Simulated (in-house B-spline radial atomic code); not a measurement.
**Ca⁷⁺: ionisation energy by several methods**

Aim: the ionisation energy of Ca⁷⁺ by several methods, each as the difference of two self-consistent energies (Ca⁷⁺ and the next ion, [Ne] 3s2).

Method: non-relativistic, several functionals, spin-polarised, exact exchange averaged over the configuration; spherical all-electron atom at the radial basis limit. Code: in-house B-spline radial atomic code version 1.

**Experimental background.**

From NIST Atomic Spectra Database: ionisation energy of Ca⁷⁺ 147.24 ± 0.12 eV.

The results are compared with them further down.

## 1. Starting point

- element: calcium (Z = 20)
- charge: +7
- electrons: 13
- configuration: [Ne] 3s2 3p1
- nucleus: point

Outer shells as boxes (Hund's rule):

[Ne] 3s2 3p1
```
[Ne] core
3s [↑↓]
3p [↑ ][  ][  ]
```

Where spins are not typed, each open shell is filled with up spins first.

## 2. BHandHLYP, a global hybrid

The run's settings:

```ini
Z = 20
electrons = 13.0
configuration = [Ne] 3s2 3p1
hamiltonian = nr
method = bhandhlyp
spin_polarised = True
exact_exchange = averaged over the configuration
```

Run with:

```sh
> python run_scf.py task.json out
```

One command runs all members of the session, one after another, from task.json.

Main fields of the result record, rounded:

```text
{
  "status": "converged",
  "scf [iteration, energy, orbital gradient]": [
    [1, -654.981547422, 0.941],
    [2, -660.549234342, 0.242],
    [3, -660.819598665, 0.093],
    [4, -660.861244698, 0.0358],
    [5, -660.868210953, 0.00814],
    [6, -660.868604799, 5.14e-05],
    [7, -660.868604815, 6.14e-06],
    [8, -660.868604815, 1.7e-07]
  ],
  "energy [hartree]": {"total": -660.868604815, "kinetic": 660.376124659, "nuclear": -1499.88941599, "coulomb": 210.737737045, "exact_exchange": -15.6473983835, "xc": -16.4456521456},
  "orbitals [hartree, bohr; first row names the columns]": [
    ["name", "occ", "eps", "<r>", "<r^2>", "<1/r>", "r_max", "density_at_nucleus", "spin_orbit_zeta"],
    ["1s up", 1.0, -152.12158, 0.077312, 0.0080244, 19.543, 0.050817, 2432.6, "-"],
    ["1s down", 1.0, -152.09846, 0.077302, 0.0080221, 19.545, 0.050813, 2433.1, "-"],
    ["2s up", 1.0, -20.881834, 0.36267, 0.15535, 4.0512, 0.30034, 206.33, "-"],
    ["2s down", 1.0, -20.863045, 0.36251, 0.15513, 4.0511, 0.30043, 206.2, "-"],
    ["2p up", 3.0, -17.921956, 0.32509, 0.13027, 3.9656, 0.2462, "-", 0.089482],
    ["2p down", 3.0, -17.889095, 0.32518, 0.13027, 3.9632, 0.24647, "-", 0.089313],
    ["3s up", 1.0, -5.9993677, 1.0276, 1.1996, 1.3645, 0.93215, 33.577, "-"],
    ["3s down", 1.0, -5.8587939, 1.0309, 1.2083, 1.3602, 0.93181, 33.335, "-"],
    ["3p up", 1.0, -5.2334773, 1.0536, 1.2767, 1.2939, 0.94598, "-", 0.013661]
  ],
  "sum_r [bohr^k]": {"-1": 74.99447, "1": 5.942762, "2": 4.79264},
  "density_at_nucleus [bohr^-3]": 5345.083,
  "spin_density_at_nucleus [bohr^-3]": -0.088275,
  "mass_velocity [hartree]": -11.76122,
  "darwin [hartree]": 8.942007,
  "radius_at_0.001 [bohr]": 2.253,
  "radius_enclosing_fraction [bohr]": {"0.5": 0.3263, "0.9": 1.074, "0.99": 1.74},
  "slater [hartree]": {
    "F0(3s up,3s up)": 0.87416,
    "F0(3s up,3s down)": 0.87285,
    "F0(3s up,3p up)": 0.86329,
    "G1(3s up,3p up)": 0.57952,
    "F0(3s down,3s down)": 0.87155,
    "F0(3s down,3p up)": 0.86202,
    "F0(3p up,3p up)": 0.8536,
    "F2(3p up,3p up)": 0.43749
  },
  "ionisation_energy [hartree]": 5.41371907
}
```

Run time: 0.24 s. Hardware: 1 thread, shared host.

The run also solves the next ion with the same method; the record keeps the difference, ionisation_energy. radius_at_0.001 is where the density falls to 0.001 electrons per bohr³.

Radial density 4πr²n(r) and radial functions P(r) = rR(r):

```
r (bohr)      4πr²n  3s down    3p up
 0.00482      1.287   0.0895   0.0023
 0.00684      2.390   0.1218   0.0045
 0.00970      4.288   0.1628   0.0088
  0.0138      7.368   0.2122   0.0172
  0.0195      11.72   0.2648   0.0324
  0.0277      17.09   0.3120   0.0604
  0.0392      21.80   0.3326   0.1080
  0.0556      23.41   0.2962   0.1852
  0.0789      20.63   0.1664   0.2976
   0.112      16.84  -0.0740   0.4353
   0.159      18.16  -0.3771   0.5530
   0.225      23.36  -0.5877   0.5575
   0.319      21.99  -0.4886   0.3345
   0.453      11.72   0.0360  -0.1592
   0.643      4.685   0.7512  -0.7541
   0.911      3.951   1.1196  -1.0746
    1.29      2.229   0.8575  -0.8672
    1.83     0.3755   0.3410  -0.3832
    2.60    0.01280   0.0593  -0.0781
    3.69  4.850e-05   0.0033  -0.0054
```

On the record's full grid the radial density has clear maxima near r = 0.056, 0.27 bohr.

## 3. PBE0, a global hybrid

Settings: those of step 2 with these lines changed.

```diff
@@ -4,3 +4,3 @@
 hamiltonian = nr
-method = bhandhlyp
+method = pbe0
 spin_polarised = True
```

From the record:

```text
{
  "status": "converged",
  "iterations": 8,
  "energy [hartree]": {"total": -660.656386924, "kinetic": 660.186317195, "nuclear": -1499.67342426, "coulomb": 210.811403162, "exact_exchange": -7.82142006302, "xc": -24.1592629591},
  "orbitals [hartree, bohr; first row names the columns]": [
    ["name", "occ", "eps", "<r>"],
    ["1s up", 1.0, -150.82012, 0.077333],
    ["1s down", 1.0, -150.80105, 0.077325],
    ["2s up", 1.0, -20.44594, 0.36342],
    ["2s down", 1.0, -20.428903, 0.36324],
    ["2p up", 3.0, -17.583069, 0.32528],
    ["2p down", 3.0, -17.556342, 0.32527],
    ["3s up", 1.0, -5.9035587, 1.0265],
    ["3s down", 1.0, -5.7836081, 1.0291],
    ["3p up", 1.0, -5.1408778, 1.0519]
  ],
  "sum_r [bohr^k]": {"-1": 74.98367, "1": 5.94044, "2": 4.783034},
  "ionisation_energy [hartree]": 5.41239478
}
```

Run time: 0.47 s. Hardware: 1 thread, shared host.

## 4. LC-ωPBE, a range-separated hybrid

Settings: those of step 3 with these lines changed.

```diff
@@ -4,3 +4,3 @@
 hamiltonian = nr
-method = pbe0
+method = lc_wpbe
 spin_polarised = True
```

From the record:

```text
{
  "status": "converged",
  "iterations": 8,
  "energy [hartree]": {"total": -660.660602109, "kinetic": 660.161151127, "nuclear": -1499.6189384, "coulomb": 210.681806278, "exact_exchange": -2.65797829092, "xc": -29.2266428215},
  "orbitals [hartree, bohr; first row names the columns]": [
    ["name", "occ", "eps", "<r>"],
    ["1s up", 1.0, -149.80112, 0.077343],
    ["1s down", 1.0, -149.78627, 0.077337],
    ["2s up", 1.0, -20.231384, 0.36439],
    ["2s down", 1.0, -20.216144, 0.36423],
    ["2p up", 3.0, -17.464538, 0.32562],
    ["2p down", 3.0, -17.444428, 0.32554],
    ["3s up", 1.0, -6.0114009, 1.0254],
    ["3s down", 1.0, -5.9047137, 1.0268],
    ["3p up", 1.0, -5.2524765, 1.0504]
  ],
  "sum_r [bohr^k]": {"-1": 74.98095, "1": 5.939465, "2": 4.77899},
  "ionisation_energy [hartree]": 5.42075392
}
```

It took 0.31 s on 1 thread, shared host.

## 5. CAM-B3LYP, a range-separated hybrid

Settings: those of step 4 with these lines changed.

```diff
@@ -4,3 +4,3 @@
 hamiltonian = nr
-method = lc_wpbe
+method = camb3lyp
 spin_polarised = True
```

From the record:

```text
{
  "status": "converged",
  "iterations": 8,
  "energy [hartree]": {"total": -660.855182246, "kinetic": 660.359019835, "nuclear": -1499.87067509, "coulomb": 210.783109554, "exact_exchange": -6.95826244884, "xc": -25.1683740963},
  "orbitals [hartree, bohr; first row names the columns]": [
    ["name", "occ", "eps", "<r>"],
    ["1s up", 1.0, -150.66842, 0.077338],
    ["1s down", 1.0, -150.64993, 0.07733],
    ["2s up", 1.0, -20.42573, 0.36387],
    ["2s down", 1.0, -20.408914, 0.36369],
    ["2p up", 3.0, -17.596392, 0.32537],
    ["2p down", 3.0, -17.571044, 0.32534],
    ["3s up", 1.0, -5.9587267, 1.0262],
    ["3s down", 1.0, -5.8444252, 1.0288],
    ["3p up", 1.0, -5.2004561, 1.0516]
  ],
  "sum_r [bohr^k]": {"-1": 74.99353, "1": 5.940972, "2": 4.787106},
  "ionisation_energy [hartree]": 5.41986473
}
```

It took 0.4 s on 1 thread, shared host.

## 6. B3LYP, a global hybrid

Settings: those of step 5 with these lines changed.

```diff
@@ -4,3 +4,3 @@
 hamiltonian = nr
-method = camb3lyp
+method = b3lyp
 spin_polarised = True
```

From the record:

```text
{
  "status": "converged",
  "iterations": 8,
  "energy [hartree]": {"total": -660.835482021, "kinetic": 660.226467886, "nuclear": -1499.73693087, "coulomb": 210.854682291, "exact_exchange": -6.25639367004, "xc": -25.9233076569},
  "orbitals [hartree, bohr; first row names the columns]": [
    ["name", "occ", "eps", "<r>"],
    ["1s up", 1.0, -150.60243, 0.077348],
    ["1s down", 1.0, -150.58375, 0.077341],
    ["2s up", 1.0, -20.357836, 0.36386],
    ["2s down", 1.0, -20.341386, 0.36369],
    ["2p up", 3.0, -17.526993, 0.32537],
    ["2p down", 3.0, -17.501722, 0.32534],
    ["3s up", 1.0, -5.8851756, 1.026],
    ["3s down", 1.0, -5.7726477, 1.0286],
    ["3p up", 1.0, -5.1271514, 1.0512]
  ],
  "sum_r [bohr^k]": {"-1": 74.98685, "1": 5.940097, "2": 4.784183},
  "ionisation_energy [hartree]": 5.42095871
}
```

Wall time 0.23 s (1 thread, shared host).

## 7. HSE06, a range-separated hybrid

Settings: those of step 6 with these lines changed.

```diff
@@ -4,3 +4,3 @@
 hamiltonian = nr
-method = b3lyp
+method = hse06
 spin_polarised = True
```

From the record:

```text
{
  "status": "converged",
  "iterations": 8,
  "energy [hartree]": {"total": -660.678483992, "kinetic": 660.209673328, "nuclear": -1499.6889176, "coulomb": 210.817689516, "exact_exchange": -7.63512730977, "xc": -24.3818019294},
  "orbitals [hartree, bohr; first row names the columns]": [
    ["name", "occ", "eps", "<r>"],
    ["1s up", 1.0, -150.81063, 0.077326],
    ["1s down", 1.0, -150.79191, 0.077318],
    ["2s up", 1.0, -20.430054, 0.36348],
    ["2s down", 1.0, -20.412193, 0.3633],
    ["2p up", 3.0, -17.563753, 0.32539],
    ["2p down", 3.0, -17.536734, 0.32538],
    ["3s up", 1.0, -5.8876273, 1.0262],
    ["3s down", 1.0, -5.771086, 1.0285],
    ["3p up", 1.0, -5.1248325, 1.0516]
  ],
  "sum_r [bohr^k]": {"-1": 74.98445, "1": 5.940021, "2": 4.781648},
  "ionisation_energy [hartree]": 5.41281529
}
```

Wall time 0.36 s (1 thread, shared host).

## 8. Results

| method | rung | total energy (hartree) | ΔSCF (eV) | −ε highest (eV) | ΔSCF less tabulated (eV) |
| --- | --- | --- | --- | --- | --- |
| BHandHLYP | global hybrid | -660.8686 | 147.31 | 142.41 (3p up) | +0.07 |
| PBE0 | global hybrid | -660.6564 | 147.28 | 139.89 (3p up) | +0.04 |
| B3LYP | global hybrid | -660.8355 | 147.51 | 139.52 (3p up) | +0.27 |
| LC-ωPBE | range-separated hybrid | -660.6606 | 147.51 | 142.93 (3p up) | +0.27 |
| CAM-B3LYP | range-separated hybrid | -660.8552 | 147.48 | 141.51 (3p up) | +0.24 |
| HSE06 | range-separated hybrid | -660.6785 | 147.29 | 139.45 (3p up) | +0.05 |

**Reading.** The tabulated ionisation energy is 147.24 ± 0.12 eV (measured; NIST Atomic Spectra Database). PBE0 comes nearest (+0.04 eV) and B3LYP is farthest (+0.27 eV, 0.18 %). These runs lack relativity altogether, which can outweigh the gaps between the methods, so the nearest may be so by luck. Open shells are averaged (over orientations, and over spins where the run is restricted), while tables refer to the lowest levels.

What each method cost (CPU seconds, one thread, shared host; runs marked * also made radial tables):

| method | CPU time | miss (eV) |
| --- | --- | --- |
| B3LYP | 0.23 s | +0.27 |
| BHandHLYP* | 0.24 s | +0.07 |
| LC-ωPBE* | 0.31 s | +0.27 |
| HSE06 | 0.36 s | +0.05 |
| CAM-B3LYP* | 0.4 s | +0.24 |
| PBE0* | 0.47 s | +0.04 |
